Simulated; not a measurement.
**A bilayer of two Ba₂N sheets: a line through an energy map**

One line of a two-coordinate grid on a bilayer of two Ba₂N sheets (6 atoms in the cell): distance between the facing planes of atoms is varied, at slide of the upper layer along the long diagonal of the hexagonal surface cell, from Ba4 above Ba3 = 1.51 Å.

Method: DFT PBE+D3(BJ), scalar-relativistic, plane waves, PAW.

17 further runs of the same task are left out: 17 set aside as unsound or not needed.

## 1. The system as given

The structure is monoclinic, space group C2/m (No. 12). Conventional cell: a = 6.809 Å, b = 3.931 Å, c = 23.526 Å, α = 90.00°, β = 90.00°, γ = 90.00°. Ba (site symmetry m) has 3 N at 2.72 Å as nearest neighbours. Around N (site symmetry m) lie 6 Ba at 2.72 Å.

Coordinates:

```
CELL_PARAMETERS angstrom
3.93132 0.00000 0.00000
-1.96566 3.40463 0.00000
0.00000 0.00000 23.52576
ATOMIC_POSITIONS crystal
Ba 0.00000 0.00000 0.19128
N 0.66667 0.33333 0.25531
Ba 0.33333 0.66667 0.31935
Ba 0.55556 0.44444 0.47960
N 0.22222 0.77778 0.54363
Ba 0.88889 0.11111 0.60766
```

This is the geometry of the first run shown, built on a cell relaxed beforehand with the same method.

## 2. What is varied

Atoms count from 1 in the order of the input.

The upper layer of a bilayer is slid along a line and lifted, both layers rigid.

- slide of the upper layer along the long diagonal of the hexagonal surface cell, from Ba4 above Ba3: 9 values from 0.00 to 6.05 Å, periodic
- distance between the facing planes of atoms: 6 values from 3.50 to 5.30 Å

Nothing else is relaxed. Energies count from the two layers apart. Points are written as (first, second).

## 3. Grid point (1.51 Å, 3.77 Å)

The cell repeats along c, and a dipole correction in the vacuum removes the field between the copies.

input.yaml

```yaml
crystal:
  lattice:
    - [3.9313238798, 0.0, 0.0]
    - [-1.9656619399, 3.4046263504, 0.0]
    - [0.0, 0.0, 23.5257597071]
  atoms:
    - { symbol: Ba, position: [0.0, 0.0, 0.191279689] }
    - { symbol: "N", position: [0.6666666667, 0.3333333333, 0.2553133247] }
    - { symbol: Ba, position: [0.3333333333, 0.6666666667, 0.3193469604] }
    - { symbol: Ba, position: [0.5555555556, 0.4444444444, 0.4795968332] }
    - { symbol: "N", position: [1.2222222222, 0.7777777778, 0.5436304689] }
    - { symbol: Ba, position: [0.8888888889, 1.1111111111, 0.6076641046] }
basis:
  ecutwfc: 420
kpoints:
  mp_grid: { grid: [9, 9, 1] }
hamiltonian:
  xc: pbe
  dispersion: d3bj
scf:
  occupations: { method: gaussian, width: 0.1 }
output:
  forces: true
  eigenvalues: true
efield:
  axis: 3
  dipole_correction: true
  ramp_width: 0.04
```

On the command line:

```bash
$ dft run input.yaml --threads 4 --pin off --max-ram 12288MiB --backend cpu --events-out ev --progress --plain --runs-dir out
```

What it wrote, cut to the lines that bear on the results:

```text
Warning: RAYON_NUM_THREADS=4 ignored (pool sized by the plan → 4); use --threads N
[...]
Pseudopotentials: kind: paw
Pseudopotential: Ba, paw, valence charge 10, recommended cutoff 420 eV (normal), Ba.paw
Pseudopotential: N, paw, valence charge 5, recommended cutoff 420 eV (normal), N.paw
Functional definition: PBE
[...]
Crystal: 6 atoms, lattice volume = 314.885 Å³
Basis set: ecut = 420 eV, 6247 PW (Γ), exchange–correlation on 54×54×320 points (8 copies of the dense FFT grid, shifted against one another)
Bands: 31, of which v1, the nominal top of the filled ones, is band 25 counted from 1 (24 counted from 0)
Symmetry: 2 space group operations
k-points: 25 of 81 (time reversal used)
[...]
SCF iter   1: F=—  HF=-24569.321543 eV  |F-HF|=—  |Δ(HF+E_count)|=         —  Δρ=3.01e-3  dr2=8.36e-2  ethr=1.77e-3  p=0.000 e·Å  D=1.24e-7 V/Å  ΔV_dip=-0.00 eV  dr2_dipole=2.42e-10  V_vac-E_F(+/−)=3.06/3.06 eV  ⟨swp⟩=12.7  Hψ=5387  notcnv=0
[...]
SCF iter   9: F=-24569.309614 eV  HF=-24569.309614 eV  |F-HF|=1.73e-8  |Δ(HF+E_count)|=   3.37e-8  Δρ=2.17e-6  dr2=2.75e-8  ethr=2.00e-10  p=0.000 e·Å  D=2.99e-6 V/Å  ΔV_dip=-0.00 eV  dr2_dipole=1.01e-9  V_vac-E_F(+/−)=3.01/3.01 eV  ⟨swp⟩=9.3  Hψ=3517  notcnv=0
WARN: efield: at this solve's end the planar-averaged density reaches 1.15e-4 e/Å³ inside the ramp window [0.8370, 0.9620] (bound 1e-5 e/Å³); the window's nearer edge stands 5.39 Å from this solve's nearest atom along the axis. Its work functions, free energy, forces, stress, dipole, [...]
SCF converged after 9 iterations
Free energy (F): -24569.309614 eV
[...]
E sigma→0 (E₀):  -24569.295668 eV
Entropy (-TS):   -0.027892 eV (-4.649 meV/atom)
Fermi energy:    4.336416 eV
Dipole field:    D = 0.000037 V/Å  (p = 0.000065 e·Å, saw-weighted, corrected)
Work function:   Φ+ = 3.0059 eV (in doubt: plateau slope 1.6e-2 eV/Å)   Φ− = 3.0077 eV (in doubt: plateau slope 1.3e-2 eV/Å)
Levels:          The Fermi level and band energies are counted from a zero that moves with the ramp; work functions are not
Vacuum region:   at the solve's end the planar-averaged density reaches 1.15e-4 e/Å³ inside the ramp window [0.8370, 0.9620] (bound 1e-5 e/Å³)
[...]
--- Forces (eV/Å), atoms counted from 1 ---
  atom   1  Ba    -0.00183749     0.00106087     0.21084746
  atom   2  N      0.00060562    -0.00034966    -0.34434858
  atom   3  Ba    -0.00829138     0.00478703    -0.33208343
  atom   4  Ba     0.00829235    -0.00478759     0.33215698
  atom   5  N     -0.00060494     0.00034926     0.34430468
  atom   6  Ba     0.00183694    -0.00106056    -0.21092080
[...]
--- Band table (eV; the first three rows and the last of 25) ---
[...]
```

Run time: 6.7 s. Hardware: 4 threads of Arm Neoverse V1, shared host; peak memory 0.63 GiB.

This gives work function 3.01 eV. The log marks the vacuum level as in doubt, so these levels are not sound.

Energy on the map's scale: −637 mJ/m².

## 4. The run at (1.51 Å, 4.02 Å)

Changes to input.yaml since step 3:

```diff
@@ -9,5 +9,5 @@
     - { symbol: Ba, position: [0.3333333333, 0.6666666667, 0.3193469604] }
-    - { symbol: Ba, position: [0.5555555556, 0.4444444444, 0.4795968332] }
-    - { symbol: "N", position: [1.2222222222, 0.7777777778, 0.5436304689] }
-    - { symbol: Ba, position: [0.8888888889, 1.1111111111, 0.6076641046] }
+    - { symbol: Ba, position: [0.5555555556, 0.4444444444, 0.4902234826] }
+    - { symbol: "N", position: [1.2222222222, 0.7777777778, 0.5542571183] }
+    - { symbol: Ba, position: [0.8888888889, 1.1111111111, 0.618290754] }
 basis:
```

On the command line:

```bash
$ dft run input.yaml --threads 4 --pin off --max-ram 12288MiB --backend cpu --events-out ev --progress --plain --runs-dir out
```

What it wrote, cut to the lines that bear on the results:

```text
Warning: RAYON_NUM_THREADS=4 ignored (pool sized by the plan → 4); use --threads N
[...]
[... 4 set-up lines as earlier in the session ...]
[...]
Crystal: 6 atoms, lattice volume = 314.885 Å³
Basis set: ecut = 420 eV, 6247 PW (Γ), exchange–correlation on 54×54×320 points (8 copies of the dense FFT grid, shifted against one another)
Bands: 31, of which v1, the nominal top of the filled ones, is band 25 counted from 1 (24 counted from 0)
[... 1 set-up line as earlier in the session ...]
k-points: 25 of 81 (time reversal used)
[...]
SCF iter   1: F=—  HF=-24569.409754 eV  |F-HF|=—  |Δ(HF+E_count)|=         —  Δρ=3.09e-3  dr2=9.41e-2  ethr=1.77e-3  p=0.000 e·Å  D=4.82e-7 V/Å  ΔV_dip=-0.00 eV  dr2_dipole=5.92e-11  V_vac-E_F(+/−)=3.02/3.02 eV  ⟨swp⟩=12.1  Hψ=5260  notcnv=0
[...]
WARN: efield: at this solve's end the planar-averaged density reaches 1.37e-4 e/Å³ inside the ramp window [0.8423, 0.9673] (bound 1e-5 e/Å³); the window's nearer edge stands 5.27 Å from this solve's nearest atom along the axis. Its work functions, free energy, forces, stress, dipole, [...]
SCF converged after 8 iterations
Free energy (F): -24569.399421 eV
[...]
E sigma→0 (E₀):  -24569.385757 eV
Entropy (-TS):   -0.027328 eV (-4.555 meV/atom)
Fermi energy:    4.349401 eV
Dipole field:    D = 0.000008 V/Å  (p = 0.000015 e·Å, saw-weighted, corrected)
Work function:   Φ+ = 3.0076 eV (in doubt: plateau slope 1.9e-2 eV/Å)   Φ− = 3.0096 eV (in doubt: plateau slope 1.3e-2 eV/Å)
Levels:          The Fermi level and band energies are counted from a zero that moves with the ramp; work functions are not
Vacuum region:   at the solve's end the planar-averaged density reaches 1.37e-4 e/Å³ inside the ramp window [0.8423, 0.9673] (bound 1e-5 e/Å³)
[...]
--- Forces (eV/Å), atoms counted from 1 ---
  atom   1  Ba    -0.00039646     0.00022889     0.18714953
  atom   2  N      0.00212472    -0.00122671    -0.32269473
  atom   3  Ba    -0.01005782     0.00580688    -0.12277556
  atom   4  Ba     0.01005780    -0.00580687     0.12279654
  atom   5  N     -0.00212356     0.00122604     0.32269284
  atom   6  Ba     0.00039639    -0.00022885    -0.18717063
[...]
--- Band table (eV; the first three rows and the last of 25) ---
[...]
```

Run time: 6.3 s. Hardware: 4 threads of Arm Neoverse V1, shared host; peak memory 0.63 GiB.

Read from this run: work function 3.01 eV. The log marks the vacuum level as in doubt, so these levels are not sound.

That is −745 mJ/m² from the zero.

## 5. Grid point (1.51 Å, 4.30 Å)

Changes to input.yaml since step 4:

```diff
@@ -9,5 +9,5 @@
     - { symbol: Ba, position: [0.3333333333, 0.6666666667, 0.3193469604] }
-    - { symbol: Ba, position: [0.5555555556, 0.4444444444, 0.4902234826] }
-    - { symbol: "N", position: [1.2222222222, 0.7777777778, 0.5542571183] }
-    - { symbol: Ba, position: [0.8888888889, 1.1111111111, 0.618290754] }
+    - { symbol: Ba, position: [0.5555555556, 0.4444444444, 0.5021253299] }
+    - { symbol: "N", position: [1.2222222222, 0.7777777778, 0.5661589656] }
+    - { symbol: Ba, position: [0.8888888889, 1.1111111111, 0.6301926013] }
 basis:
```

On the command line:

```bash
$ dft run input.yaml --threads 4 --pin off --max-ram 12288MiB --backend cpu --events-out ev --progress --plain --runs-dir out
```

What it wrote, cut to the lines that bear on the results:

```text
Warning: RAYON_NUM_THREADS=4 ignored (pool sized by the plan → 4); use --threads N
[...]
[... 4 set-up lines as earlier in the session ...]
[...]
Crystal: 6 atoms, lattice volume = 314.885 Å³
Basis set: ecut = 420 eV, 6247 PW (Γ), exchange–correlation on 54×54×320 points (8 copies of the dense FFT grid, shifted against one another)
Bands: 31, of which v1, the nominal top of the filled ones, is band 25 counted from 1 (24 counted from 0)
[... 1 set-up line as earlier in the session ...]
k-points: 25 of 81 (time reversal used)
[...]
SCF iter   1: F=—  HF=-24569.454599 eV  |F-HF|=—  |Δ(HF+E_count)|=         —  Δρ=3.25e-3  dr2=1.08e-1  ethr=1.77e-3  p=0.000 e·Å  D=2.22e-6 V/Å  ΔV_dip=-0.00 eV  dr2_dipole=1.97e-8  V_vac-E_F(+/−)=3.01/3.01 eV  ⟨swp⟩=12.3  Hψ=5287  notcnv=0
[...]
WARN: efield: at this solve's end the planar-averaged density reaches 1.69e-4 e/Å³ inside the ramp window [0.8482, 0.9732] (bound 1e-5 e/Å³); the window's nearer edge stands 5.13 Å from this solve's nearest atom along the axis. Its work functions, free energy, forces, stress, dipole, [...]
SCF converged after 8 iterations
Free energy (F): -24569.444607 eV
[...]
E sigma→0 (E₀):  -24569.430943 eV
Entropy (-TS):   -0.027327 eV (-4.555 meV/atom)
Fermi energy:    4.364922 eV
Dipole field:    D = -0.000032 V/Å  (p = -0.000056 e·Å, saw-weighted, corrected)
Work function:   Φ+ = 3.0114 eV (in doubt: plateau slope 2.3e-2 eV/Å)   Φ− = 3.0127 eV (in doubt: plateau slope 1.6e-2 eV/Å)
Levels:          The Fermi level and band energies are counted from a zero that moves with the ramp; work functions are not
Vacuum region:   at the solve's end the planar-averaged density reaches 1.69e-4 e/Å³ inside the ramp window [0.8482, 0.9732] (bound 1e-5 e/Å³)
[...]
--- Forces (eV/Å), atoms counted from 1 ---
  atom   1  Ba     0.00042617    -0.00024605     0.15423770
  atom   2  N      0.00187433    -0.00108214    -0.27823126
  atom   3  Ba    -0.00840330     0.00485164     0.04993016
  atom   4  Ba     0.00840292    -0.00485143    -0.05004462
  atom   5  N     -0.00187298     0.00108137     0.27828688
  atom   6  Ba    -0.00042652     0.00024625    -0.15412799
[...]
--- Band table (eV; the first three rows and the last of 25) ---
[...]
```

Run time: 6.4 s. Hardware: 4 threads of Arm Neoverse V1, shared host; peak memory 0.63 GiB.

From the log: work function 3.01 eV. The log marks the vacuum level as in doubt, so these levels are not sound.

On the map this point reads −799 mJ/m².

## 6. Point (1.51 Å, 4.70 Å)

Changes to input.yaml since step 5:

```diff
@@ -9,5 +9,5 @@
     - { symbol: Ba, position: [0.3333333333, 0.6666666667, 0.3193469604] }
-    - { symbol: Ba, position: [0.5555555556, 0.4444444444, 0.5021253299] }
-    - { symbol: "N", position: [1.2222222222, 0.7777777778, 0.5661589656] }
-    - { symbol: Ba, position: [0.8888888889, 1.1111111111, 0.6301926013] }
+    - { symbol: Ba, position: [0.5555555556, 0.4444444444, 0.5191279689] }
+    - { symbol: "N", position: [1.2222222222, 0.7777777778, 0.5831616046] }
+    - { symbol: Ba, position: [0.8888888889, 1.1111111111, 0.6471952403] }
 basis:
@@ -24,2 +24,6 @@
   eigenvalues: true
+  write_density: true
+  write_potential: true
+  elf: true
+  volumetric_format: npy
 efield:
```

On the command line:

```bash
$ dft run input.yaml --threads 4 --pin off --max-ram 12288MiB --backend cpu --events-out ev --progress --plain --runs-dir out
```

What it wrote, cut to the lines that bear on the results:

```text
Warning: RAYON_NUM_THREADS=4 ignored (pool sized by the plan → 4); use --threads N
[...]
[... 4 set-up lines as earlier in the session ...]
[...]
Crystal: 6 atoms, lattice volume = 314.885 Å³
Basis set: ecut = 420 eV, 6247 PW (Γ), exchange–correlation on 54×54×320 points (8 copies of the dense FFT grid, shifted against one another)
Bands: 31, of which v1, the nominal top of the filled ones, is band 25 counted from 1 (24 counted from 0)
[... 1 set-up line as earlier in the session ...]
k-points: 25 of 81 (time reversal used)
[...]
SCF iter   1: F=—  HF=-24569.445796 eV  |F-HF|=—  |Δ(HF+E_count)|=         —  Δρ=3.52e-3  dr2=8.13e-2  ethr=1.77e-3  p=-0.000 e·Å  D=-1.86e-6 V/Å  ΔV_dip=0.00 eV  dr2_dipole=1.83e-7  V_vac-E_F(+/−)=3.02/3.02 eV  ⟨swp⟩=11.6  Hψ=5214  notcnv=0
[...]
WARN: efield: at this solve's end the planar-averaged density reaches 2.46e-4 e/Å³ inside the ramp window [0.8567, 0.9817] (bound 1e-5 e/Å³); the window's nearer edge stands 4.93 Å from this solve's nearest atom along the axis. Its work functions, free energy, forces, stress, dipole, [...]
WARN: The output density's exchange-correlation potential varies sharply where the density is thin. Do not read a vacuum level from v_tot or v_xc, or from such a field of the output density. On a cell that repeats whose density bears no net charge and no dipole along the vacuum's axis use [...]
SCF converged after 8 iterations
Free energy (F): -24569.436370 eV
[...]
E sigma→0 (E₀):  -24569.423067 eV
Entropy (-TS):   -0.026606 eV (-4.434 meV/atom)
Fermi energy:    4.383951 eV
Dipole field:    D = 0.000009 V/Å  (p = 0.000016 e·Å, saw-weighted, corrected)
Work function:   Φ+ = 3.0134 eV (in doubt: plateau slope 3.6e-2 eV/Å)   Φ− = 3.0165 eV (in doubt: plateau slope 2.7e-2 eV/Å)
Levels:          The Fermi level and band energies are counted from a zero that moves with the ramp; work functions are not
Vacuum region:   at the solve's end the planar-averaged density reaches 2.46e-4 e/Å³ inside the ramp window [0.8567, 0.9817] (bound 1e-5 e/Å³)
[...]
--- Forces (eV/Å), atoms counted from 1 ---
  atom   1  Ba     0.00041593    -0.00024014     0.11036684
  atom   2  N      0.00121957    -0.00070412    -0.20997209
  atom   3  Ba    -0.00503589     0.00290747     0.19878433
  atom   4  Ba     0.00503590    -0.00290748    -0.19871542
  atom   5  N     -0.00121903     0.00070381     0.20994794
  atom   6  Ba    -0.00041599     0.00024017    -0.11043170
[...]
--- Band table (eV; the first three rows and the last of 25) ---
[...]
```

Wall time 9.1 s (4 threads of Arm Neoverse V1, shared host); peak memory 0.66 GiB.

Read from this run: work function 3.01 eV. The log marks the vacuum level as in doubt, so these levels are not sound.

Axes a, b and c in the maps are those of this run's conventional cell (a, b, c = 6.809, 3.931, 23.526 Å).

Density in a lattice plane of the grid's cell (edges 6.81 and 23.53 Å, at 0.000 of the third edge), which holds Ba and N.

Ten even steps from '0' (0.00 e/Å³) to '9' (3.54 e/Å³):
```
000000
000000
000000
000000
000000
000000
300002
051001
010310
000330
000000
000000
003000
003100
000090
110001
200000
000000
000000
000000
```
Columns run along the first of these edges and rows up along the second, over one cell in 6 and 20 even steps from the bottom left corner. Atoms in the plane (fractional): Ba at (0.00, 0.19), N at (0.67, 0.26), Ba at (0.33, 0.32), Ba at (0.56, 0.52), N at (0.22, 0.58), Ba at (0.89, 0.65).

ELF in the same plane.

Values, 12 rows by 6 columns:
```
0.00 0.00 0.00 0.00 0.00 0.00
0.11 0.13 0.13 0.13 0.12 0.10
0.12 0.51 0.49 0.54 0.39 0.08
0.87 0.08 0.05 0.05 0.26 0.67
0.14 0.57 0.81 0.09 0.05 0.09
0.03 0.08 0.14 0.68 0.88 0.04
0.68 0.50 0.21 0.24 0.47 0.66
0.02 0.79 0.08 0.68 0.13 0.03
0.28 0.04 0.07 0.58 0.15 0.47
0.62 0.70 0.06 0.04 0.10 0.59
0.09 0.28 0.56 0.51 0.57 0.28
0.08 0.09 0.11 0.10 0.10 0.09
```
Columns run along the first of these edges and rows up along the second, over one cell in 6 and 12 even steps from the bottom left corner. Atoms in the plane (fractional): Ba at (0.00, 0.19), N at (0.67, 0.26), Ba at (0.33, 0.32), Ba at (0.56, 0.52), N at (0.22, 0.58), Ba at (0.89, 0.65).

Both are smooth fields of the valence electrons: close to the nuclei they are not physical.

Maxima of ELF outside the ion cores: 0.83 in the shell around N, 0.7 Å from N; 0.68 between the atoms, 3.2 Å from Ba.

On the map this point reads −789 mJ/m².

## 7. The run at (1.51 Å, 5.30 Å)

input.yaml

```yaml
crystal:
  lattice:
    - [3.9313238798, 0.0, 0.0]
    - [-1.9656619399, 3.4046263504, 0.0]
    - [0.0, 0.0, 23.5257597071]
  atoms:
    - { symbol: Ba, position: [0.0, 0.0, 0.191279689] }
    - { symbol: "N", position: [0.6666666667, 0.3333333333, 0.2553133247] }
    - { symbol: Ba, position: [0.3333333333, 0.6666666667, 0.3193469604] }
    - { symbol: Ba, position: [0.5555555556, 0.4444444444, 0.5446319274] }
    - { symbol: "N", position: [1.2222222222, 0.7777777778, 0.6086655631] }
    - { symbol: Ba, position: [0.8888888889, 1.1111111111, 0.6726991988] }
basis:
  ecutwfc: 420
kpoints:
  mp_grid: { grid: [9, 9, 1] }
hamiltonian:
  xc: pbe
  dispersion: d3bj
scf:
  occupations: { method: gaussian, width: 0.1 }
output:
  forces: true
  eigenvalues: true
efield:
  axis: 3
  dipole_correction: true
  ramp_width: 0.04
```

On the command line:

```bash
$ dft run input.yaml --threads 4 --pin off --max-ram 12288MiB --backend cpu --events-out ev --progress --plain --runs-dir out
```

What it wrote, cut to the lines that bear on the results:

```text
Warning: RAYON_NUM_THREADS=4 ignored (pool sized by the plan → 4); use --threads N
[...]
[... 4 set-up lines as earlier in the session ...]
[...]
Crystal: 6 atoms, lattice volume = 314.885 Å³
Basis set: ecut = 420 eV, 6247 PW (Γ), exchange–correlation on 54×54×320 points (8 copies of the dense FFT grid, shifted against one another)
Bands: 31, of which v1, the nominal top of the filled ones, is band 25 counted from 1 (24 counted from 0)
[... 1 set-up line as earlier in the session ...]
k-points: 25 of 81 (time reversal used)
[...]
SCF iter   1: F=—  HF=-24569.342826 eV  |F-HF|=—  |Δ(HF+E_count)|=         —  Δρ=3.32e-3  dr2=6.48e-2  ethr=1.77e-3  p=-0.000 e·Å  D=-5.71e-6 V/Å  ΔV_dip=0.00 eV  dr2_dipole=5.94e-7  V_vac-E_F(+/−)=3.05/3.05 eV  ⟨swp⟩=11.5  Hψ=5210  notcnv=0
[...]
WARN: efield: at this solve's end the planar-averaged density reaches 3.98e-4 e/Å³ inside the ramp window [0.8695, 0.9945] (bound 1e-5 e/Å³); the window's nearer edge stands 4.63 Å from this solve's nearest atom along the axis. Its work functions, free energy, forces, stress, dipole, [...]
SCF converged after 9 iterations
Free energy (F): -24569.335226 eV
[...]
E sigma→0 (E₀):  -24569.320867 eV
Entropy (-TS):   -0.028718 eV (-4.786 meV/atom)
Fermi energy:    4.406352 eV
Dipole field:    D = -0.000017 V/Å  (p = -0.000030 e·Å, saw-weighted, corrected)
Work function:   Φ+ = 3.0088 eV (in doubt: plateau slope 5.9e-2 eV/Å)   Φ− = 3.0134 eV (in doubt: plateau slope 4.4e-2 eV/Å)
Levels:          The Fermi level and band energies are counted from a zero that moves with the ramp; work functions are not
Vacuum region:   at the solve's end the planar-averaged density reaches 3.98e-4 e/Å³ inside the ramp window [0.8695, 0.9945] (bound 1e-5 e/Å³)
[...]
--- Forces (eV/Å), atoms counted from 1 ---
  atom   1  Ba     0.00012907    -0.00007452     0.06138553
  atom   2  N      0.00040462    -0.00023361    -0.11909874
  atom   3  Ba    -0.00170548     0.00098466     0.27166631
  atom   4  Ba     0.00170545    -0.00098464    -0.27161078
  atom   5  N     -0.00040443     0.00023350     0.11908729
  atom   6  Ba    -0.00012910     0.00007453    -0.06143504
[...]
--- Band table (eV; the first three rows and the last of 25) ---
[...]
```

It took 6.7 s on 4 threads of Arm Neoverse V1, shared host; peak memory 0.63 GiB.

Read from this run: work function 3.01 eV. The log marks the vacuum level as in doubt, so these levels are not sound.

Energy on the map's scale: −668 mJ/m².

## 8. What came out

```
distance between the facing planes of atoms (Å)  step  energy (mJ/m²)  slope (mJ/m² per Å)  binding energy against the separate layers (meV/Å²)
                                           3.50     –            −449                 −833                                                −28.0
                                           3.77     3            −637                 −557                                                −39.8
                                           4.02     4            −745                 −309                                                −46.5
                                           4.30     5            −799                  −89                                                −49.9
                                           4.70     6            −789                  119                                                −49.3
                                           5.30     7            −668                  256                                                −41.7
```

Energies count from the two layers apart. Rows without a step come from runs not printed here or follow by symmetry. Slopes come from the forces (and the stress, where the cell changes), not from differences of energies.

What this shows: Along the line the energy is lowest at 4.30 Å, −799 mJ/m² from the zero. Energies and slopes round the minimum, fitted together, put the minimum at 4.445 Å, with a curvature of about 560 mJ/m² per Å². The highest point computed, at 3.50 Å, lies 350 mJ/m² above the lowest. This is one cut through a surface in two coordinates; the map's lowest point lies off it. The final runs have no spin polarisation, so no magnetic state was tried and one may lie lower.
